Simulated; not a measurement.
# ZrSc (P-6m2): test of the smearing width from a Python script

How much does the smearing width move the energy of ZrSc (P-6m2)? Wanted for ZrSc (P-6m2): a test of the smearing width.

All numbers are computed with an electronic-structure code through its Python package. Level of theory: DFT PBEsol, plane waves, PAW.

### 1 Starting point

Symmetry: P-6m2, No. 187, hexagonal system. Conventional cell: a = 3.283 Å, b = 3.283 Å, c = 5.155 Å, α = 90.00°, β = 90.00°, γ = 120.00°. Zr (site symmetry -6m2) is surrounded by 6 Sc at 3.20 Å and 6 Zr at 3.28 Å. Sc (site symmetry -6m2) is surrounded by 6 Zr at 3.20 Å and 6 Sc at 3.28 Å.

zrsc.xyz, read by the script:

```xyz
2
Lattice="3.28284567 0.0 0.0 -1.64142284 2.84302775 0.0 0.0 0.0 5.15500536" Properties=species:S:1:pos:R:3 pbc="T T T"
Zr    1.64142285    0.94767591    0.00000000
Sc    0.00000000    0.00000000    2.57750268
```

### 2 Script

smear_zrsc.py

```python
# -*- coding: utf-8 -*-
import csv
import warnings

import dft as az

FUNCTIONAL = "PBEsol"
MESH = (8, 8, 5)

warnings.simplefilter("ignore", az.DeckWarning)

cell = az.Crystal.from_extxyz("zrsc.xyz")

calc = cell.calculation().functional(FUNCTIONAL).basis(35 * az.Ry).kpoints(*MESH)

rows = []
for value in [0.25, 0.15, 0.1, 0.05, 0.025]:
    rep = calc.occupations("fermi_dirac", width=value).run(threads=1, pin="off").report
    rows.append((value, rep["free_energy_ev"] / len(rep["lattice"]["sites"]), rep["n_iterations"], rep["n_kpoints"]))

with open("smear.csv", "w", newline="") as handle:
    writer = csv.writer(handle)
    writer.writerow(["width (eV)", "F/atom (eV)", "iterations", "k-points"])
    writer.writerows([round(v, 5) if isinstance(v, float) else v for v in row] for row in rows)

for row in rows[:-1]:
    shift = 1000 * (row[1] - rows[-1][1])
    print(f"{row[0]}: {shift:+.2f} meV/atom" + ("  (within 2 meV)" if abs(shift) < 2 else ""))
```

### 3 The input behind the calls

The engine receives this input (first run):

```yaml
crystal:
  lattice:
    - [3.28284567, 0.0, 0.0]
    - [-1.64142284, 2.84302775, 0.0]
    - [0.0, 0.0, 5.15500536]
  atoms:
    - { symbol: Zr, position: [0.666666670571104, 0.3333333309884154, 0.0] }
    - { symbol: Sc, position: [0.0, 0.0, 0.5] }
basis:
  ecutwfc: 476.19925930478996
kpoints:
  mp_grid:
    grid: [8, 8, 5]
hamiltonian:
  xc: pbesol
scf:
  occupations:
    method: fermi_dirac
    width: 0.25
```

### 4 The run

Command:

```console
$ python smear_zrsc.py
```

The log of the run:

```text
0.25: -148.14 meV/atom
0.15: -55.40 meV/atom
0.1: -25.64 meV/atom
0.05: -6.30 meV/atom
```

Wall time 12 s (1 thread of Arm Neoverse V2, shared host); peak memory 0.39 GiB.

smear.csv, as written:

```csv
width (eV),F/atom (eV),iterations,k-points
0.25,-3120.13265,7,30
0.15,-3120.0399,7,30
0.1,-3120.01014,7,30
0.05,-3119.9908,7,30
0.025,-3119.9845,7,30
```

### 5 What changed from run to run

The engine's inputs for some of the other runs:

Run 2, against run 1:

```diff
@@ -19 +19 @@
-    width: 0.25
+    width: 0.15
```

Run 4, against run 1:

```diff
@@ -19 +19 @@
-    width: 0.25
+    width: 0.05
```

Run 5, against run 1:

```diff
@@ -19 +19 @@
-    width: 0.25
+    width: 0.025
```

Lines on the test bed's own set-up are left out of the output.

A comment line of the script is reworded here; the code is as run.

### 6 The engine's runs

One row for each of the 5 runs:

```
run  width (eV)  energy from run 5 (meV/atom)  the same at zero width (meV/atom)  SCF cycles  CPU time (s)
  1        0.25                       -148.14                              -6.15           7           2.4
  2        0.15                        -55.40                              -5.26           7           2.1
  3         0.1                        -25.64                              -3.87           7           2.1
  4        0.05                         -6.30                              -1.59           7           2.1
  5       0.025                          0.00                               0.00           7           2.1
```

Energies are free energies F = E - TS of the smeared occupations. 

### 7 Results

| quantity | value |
| --- | --- |
| runs compared | 5 |
| last run but one, from the last | -6.30 meV/atom |
| within 5 meV/atom of the last run from | no earlier run |

In words: Going from 0.025 to 0.25 eV changes F by -148.1 meV an atom. With this scheme F falls roughly as the square of the width; the report's estimate for zero width (energy_sigma0_ev) moves by only -6.2 meV. Caveats:
- For a metal this k-point mesh is coarse: on a finer one energies can move by several to tens of meV an atom and pressures by half a GPa or more, differences at one mesh by less.
- A Fermi-Dirac width this large means warm electrons, whose thermal share enters the free energy.
- The narrowest width needs the finest mesh, so the last row is no converged reference.
- The structure comes from a database of computed cells and needn't be a stable or known phase.
